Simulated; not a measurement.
# CdTe: stress in a strained cell, part 2 of 2

Aim: deform CdTe (equal xx and yy strain of -3 %) and compute stress, forces and field gradients with LAPW, PAW and all-electron datasets made for the crystal.

DFT PBEsol; a Materials Project cell. «Crystal datasets» are all-electron PAW datasets made for this crystal. The steps go on from the part before.

### Step 5. Datasets made for this crystal

input.yaml reads:

```yaml
crystal:
  lattice:
    - [4.4859283918, 0.0, 0.0]
    - [-2.2429641959, 3.8849279468, 0.0]
    - [0.0, 0.0, 10.499976]
  atoms:
    - { symbol: Cd, position: [0.0, 0.493627, 0.6666666667] }
    - { symbol: Cd, position: [0.506373, 0.506373, 0.0] }
    - { symbol: Cd, position: [0.493627, 0.0, 0.3333333333] }
    - { symbol: Te, position: [0.0, 0.497123, 0.1666666667] }
    - { symbol: Te, position: [0.502877, 0.502877, 0.5] }
    - { symbol: Te, position: [0.497123, 0.0, 0.8333333333] }
kpoints:
  mp_grid: { grid: [9, 9, 4] }
scf:
  occupations: { method: fermi_dirac, width: 0.03 }
hamiltonian:
  xc: pbesol
  pseudopotentials: { kind: all_electron, datasets: crystal }
output:
  forces: true
  stress: true
  eigenvalues: true
  efg: { contact_densities: true }
```

Launch:

```sh
dft run input.yaml --threads 2 --pin off --max-ram 8192MiB --backend cpu --events-out ev --progress --plain --runs-dir out
```

Output:

```text
hamiltonian.pseudopotentials.datasets: crystal makes datasets for this crystal and solves the spheres of its atoms anew in each pass: cutoff 240.0 eV, the density's 960.0 eV; for an error of 0.50 meV an atom under PBE, 3.0 meV for the cell; an energy difference from a run of another recipe may be off by several times the error for the cell, under r2SCAN by more, where some 0.1 meV an atom stays at smaller errors; Cd in spheres of 1.376 Å, 12 of its electrons in bands, 8 on its site; Te in spheres of 1.376 Å, 6 of its electrons in bands, 10 on its site; only band paths and densities of states list, in semicore columns, the levels of the semicore shells that are solved separately: 4s of Cd, 4p of Cd, 4d of Te
Cd, Te: output.efg is read without spin–orbit coupling, which moves field gradients at and beside such atoms by some per cent and up to a factor of two; PAW files take it under magnetization.noncollinear and magnetization.spin_orbit
Engine: dft
Pseudopotentials: kind: all_electron
Pseudopotential: Cd, paw, valence charge 20, recommended cutoff 240 eV (normal), Koelling and Harmon's equation, gaussian nucleus
Pseudopotential: Te, paw, valence charge 16, recommended cutoff 240 eV (normal), Koelling and Harmon's equation, gaussian nucleus
Functional definition: PBEsol
  exchange = pbesol_x
  correlation = pbesol_c
Crystal: 6 atoms, lattice volume = 182.988 Å³
Basis set: ecut = 240 eV, 1551 PW (Γ), exchange–correlation on 48×48×108 points (8 copies of the dense FFT grid, shifted against one another)
Bands: 33, of which v1, the nominal top of the filled ones, is band 27 counted from 1 (26 counted from 0)
Symmetry: 6 space group operations
Space group: P3121 (ITA 152), of the structure as read, at distance tolerance 5.7e-5 Å
k-points: 43 of 324 (time reversal used)
Non-local potential: Cd, projectors of the file, l = 0: 1, l = 1: 1, l = 2: 2
Non-local potential: Te, projectors of the file, l = 0: 1, l = 1: 1
PAW form: soft (Blöchl's): semilocal exchange-correlation on the pseudo side does not see the compensation charge
PAW one-centre angular grid: Cd, 590 points (default); XC on its mesh's 1869 points in the sphere
PAW one-centre angular grid: Te, 110 points (default); XC on its mesh's 1857 points in the sphere
Initial density: superposition of atomic densities (neutral atoms: chi_scale 0, normalization atom)
Initial wavefunctions: pseudopotential atomic-orbital guess
Functional: x = pbesol(κ = 0.804, μ = 0.12345679012345678), c = pbesol(β = 0.046)
iter 1 solved again at ethr=4.46e-3 eV; its pass at ethr=1.00e-1 eV (dr2=2.41e0 eV) is discarded
SCF iter   1: F=—  HF=-1010915.618671 eV  |F-HF|=—  |Δ(HF+E_count)|=         —  Δρ=2.44e-2  dr2=2.30e0  ethr=4.46e-3  ⟨swp⟩=4.7  Hψ=7660  notcnv=0
preconditioner: auto → Resta (q_TF=auto, 2.226 Å⁻¹)  ε∞=5.7  [insulator: Δε(μ)=0.367 eV  Ē_g=9.258 eV  σ=0.030 eV  W_gap=1.00  n_scr=36 (ndim 8)  ℏωp=20.2 eV  f_vac=0.000  D(μ)=0.00/eV (n_scr^D=0)  ε∞_Penn≈5.7]
SCF iter   2: F=—  HF=-1010914.981440 eV  |F-HF|=—  |Δ(HF+E_count)|=   6.37e-1  Δρ=1.23e-2  dr2=4.74e-1  ethr=4.27e-3  ⟨swp⟩=3.0  Hψ=3008  notcnv=0
iter 3 solved again at ethr=7.07e-5 eV; its pass at ethr=8.78e-4 eV (dr2=3.82e-2 eV) is discarded
SCF iter   3: F=—  HF=-1010914.849002 eV  |F-HF|=—  |Δ(HF+E_count)|=   1.32e-1  Δρ=3.99e-3  dr2=3.66e-2  ethr=7.07e-5  ⟨swp⟩=2.3  Hψ=6573  notcnv=0  defer=7
SCF iter   4: F=—  HF=-1010914.838952 eV  |F-HF|=—  |Δ(HF+E_count)|=   1.01e-2  Δρ=1.78e-3  dr2=3.85e-3  ethr=6.77e-5  ⟨swp⟩=3.1  Hψ=3619  notcnv=0  defer=3
SCF iter   5: F=—  HF=-1010914.844874 eV  |F-HF|=—  |Δ(HF+E_count)|=   5.92e-3  Δρ=6.99e-4  dr2=6.65e-4  ethr=7.13e-6  ⟨swp⟩=3.0  Hψ=2744  notcnv=0  defer=1
SCF iter   6: F=—  HF=-1010914.844929 eV  |F-HF|=—  |Δ(HF+E_count)|=   5.55e-5  Δρ=3.11e-4  dr2=1.48e-4  ethr=1.23e-6  ⟨swp⟩=2.0  Hψ=3004  notcnv=0  defer=1
SCF iter   7: F=—  HF=-1010914.844925 eV  |F-HF|=—  |Δ(HF+E_count)|=   4.72e-6  Δρ=3.32e-5  dr2=1.73e-6  ethr=2.73e-7  ⟨swp⟩=3.0  Hψ=3016  notcnv=0  defer=1
SCF iter   8: F=—  HF=-1010914.844931 eV  |F-HF|=—  |Δ(HF+E_count)|=   6.65e-6  Δρ=1.46e-5  dr2=4.25e-7  ethr=3.20e-9  ⟨swp⟩=3.2  Hψ=3666  notcnv=0  defer=1
SCF iter   9: F=-1010914.844931 eV  HF=-1010914.844931 eV  |F-HF|=8.73e-9  |Δ(HF+E_count)|=   1.27e-8  Δρ=2.10e-6  dr2=1.17e-8  ethr=7.87e-10  ⟨swp⟩=3.0  Hψ=3445  notcnv=0
SCF 1 converged in 9 iterations: F = -1010914.844932 eV  dr2 = 1.17e-8
  Residual-converged pass: ⟨swp⟩=3.8  Hψ=3060  notcnv=0  max |occ|·‖R‖ = 6.6e-6 eV (tolerance 6.7e-6 eV)  dr2=1.16e-8  dr2_onsite=3.89e-9  max |Δocc| = 8.1e-11
SCF converged after 9 iterations
Free energy (F): -1010914.844932 eV
Harris-Foulkes:  -1010914.844932 eV  (|F-HF|=8.73e-9)
Internal energy: -1010914.844703 eV  (E = F + TS)
E sigma→0 (E₀):  -1010914.844817 eV
Entropy (-TS):   -0.000229 eV (-0.038 meV/atom)
Past the cutoff: the bands carry plane waves up to 1.75 times it, of which those up to 1.5 times it add -0.000312 eV an atom, each by itself; the spheres take 0.000466 eV an atom off the energy for waves past 1.75 times it
By the cutoff:   a pressure is off by up to 0.007 GPa (1.2 times the spheres' own share and the shells' term, over an atom's volume, and 0.004 GPa: a bound that held against runs at twice the plane waves)
Past the cutoffs: a stress includes 0.0016 GPa for waves and charges beyond them, in addition to the slope of what the spheres take
In the spheres:  the bands' charges fall short by 4.9e-6 e at most (sound up to 1e-3), those of shells solved beside the bands by 3.6e-7 e (sound up to 5e-4)
Fermi energy:    10.596470 eV
--- Per-component energies (eV) ---
  The terms above E_closure are by the made datasets' own strengths, without shells solved beside the bands.
--- Forces (eV/Å), atoms counted from 1 ---
  atom   1  Cd    -0.00140714     0.00243723     0.00000000
  atom   2  Cd    -0.00140714    -0.00243723    -0.00000000
  atom   3  Cd     0.00281428     0.00000000    -0.00000000
  atom   4  Te     0.00147823    -0.00256037     0.00000000
  atom   5  Te     0.00147823     0.00256037     0.00000000
  atom   6  Te    -0.00295646     0.00000000     0.00000000
  max |Σ_I F_I| component: 1.17e-17 eV/Å
--- Stress (GPa, compression-positive) ---
       -0.073640       0.000000       0.000000
        0.000000      -0.073640       0.000000
        0.000000       0.000000      -1.032000
  P = ⅓ Tr σ = -0.3931 GPa (-3.931 kbar)
  It holds what live shells' own plane waves past their cutoff add
--- PAW observables at the nuclei: V_zz in 10²¹ V/m², potentials from the cell's mean, atoms counted from 1 ---
  atom   1  Cd V_zz =    +7.512973   η = 0.3579   by run symmetry: allowed
            electrostatic potential = -7703.708089 V   contact ρ = 1034365.200852 e/Å³
  atom   2  Cd V_zz =    +7.512973   η = 0.3579   by run symmetry: allowed
            electrostatic potential = -7703.708089 V   contact ρ = 1034365.200852 e/Å³
  atom   3  Cd V_zz =    +7.512973   η = 0.3579   by run symmetry: allowed
            electrostatic potential = -7703.708088 V   contact ρ = 1034365.200834 e/Å³
  atom   4  Te V_zz =   -13.917547   η = 0.3525   by run symmetry: allowed
            electrostatic potential = -8645.825737 V   contact ρ = 1466472.427999 e/Å³
  atom   5  Te V_zz =   -13.917547   η = 0.3525   by run symmetry: allowed
            electrostatic potential = -8645.825737 V   contact ρ = 1466472.427999 e/Å³
  atom   6  Te V_zz =   -13.917547   η = 0.3525   by run symmetry: allowed
            electrostatic potential = -8645.825737 V   contact ρ = 1466472.427987 e/Å³
--- Band table (eV; the first three rows and the last of 43) ---
  k-point 0: bands = ["-1.1523", "-0.5053", "-0.5053", "1.9308", "1.9308", "2.0904", "2.0917", "2.0917", "2.1492", "2.1783", "2.1995", "2.2060", "2.2060", "2.2202", "2.2202", "2.2752", "2.3650", "2.3650", "6.3266", "6.3266", "8.6798", "9.9660", "9.9660", "9.9997", "9.9997", "10.1424", "10.2933", "10.6239", "13.0432", "13.0432"]
  k-point 1: bands = ["-1.1015", "-0.7423", "-0.3139", "1.8827", "1.9994", "2.0723", "2.0922", "2.1042", "2.1278", "2.1812", "2.1918", "2.1966", "2.1976", "2.2121", "2.2500", "2.2808", "2.3231", "2.4251", "5.6929", "7.2184", "8.7815", "9.3537", "9.5043", "9.9609", "10.0089", "10.1206", "10.4029", "11.4746", "12.8097", "13.1101"]
  k-point 2: bands = ["-0.9565", "-0.9565", "-0.2394", "1.8656", "2.0637", "2.0719", "2.0719", "2.0989", "2.0989", "2.1883", "2.1883", "2.1897", "2.1897", "2.2143", "2.2605", "2.2969", "2.2969", "2.4596", "5.4560", "8.2561", "8.2561", "9.0734", "9.0734", "9.9597", "10.0653", "10.0653", "10.5683", "12.2857", "12.2857", "13.1200"]
  k-point 42: bands = ["-0.3785", "-0.3785", "-0.3535", "1.9312", "2.1197", "2.1197", "2.1447", "2.1447", "2.1458", "2.1713", "2.2316", "2.2316", "2.2525", "2.2525", "2.2634", "2.5396", "2.7364", "2.7364", "5.6046", "6.5873", "6.5873", "7.6812", "7.6812", "7.8694", "7.8694", "8.8426", "9.7435", "12.9447", "12.9447", "13.0462"]
```

Run time: 34 s. Hardware: 2 threads of Arm Neoverse V2, shared host; peak memory 1.2 GiB.

In short: pressure -0.39 GPa; Vzz Cd1 7.51 (η = 0.36), Te4 -13.92 (η = 0.35) (10²¹ V/m²).

### Step 6. Stress and forces compared

Stress (GPa, compression positive):

| method | xx | yy | zz | yz | xz | xy |
| --- | --- | --- | --- | --- | --- | --- |
| LAPW | -0.07 | -0.07 | -1.03 | 0.00 | 0.00 | 0.00 |
| PAW | -0.08 | -0.08 | -1.04 | 0.00 | 0.00 | 0.00 |
| crystal datasets | -0.07 | -0.07 | -1.03 | 0.00 | 0.00 | 0.00 |

```
          method  pressure (GPa)  gap on the k mesh (eV)  Vzz Cd1 (10²¹ V/m²)  Vzz Te4 (10²¹ V/m²)  SCF cycles, all passes
            LAPW           -0.39                    0.06                    –                    –                       9
             PAW           -0.40                       –                 7.40               -14.10                       8
crystal datasets           -0.39                       –                 7.51               -13.92                       9
```

### Step 7. Outcome

The summary covers parts 1 to 2.

| quantity | value |
| --- | --- |
| pressure | LAPW -0.39, PAW -0.40, crystal datasets -0.39 GPa |
| largest shear or deviatoric stress (LAPW) | 0.64 GPa |

The largest part of the stress beyond the pressure is 0.64 GPa in size, in the zz component; the atoms are carried along and not relaxed. No run of the undeformed cell stands beside it, so the pressure holds what the given cell had before the change. PAW: stress within 0.01 GPa of LAPW. Crystal datasets: stress within 0.01 GPa of LAPW. Spin-orbit coupling is left out, though the cell holds Te; in elements this heavy it can shift bands and gaps by tenths of an eV.
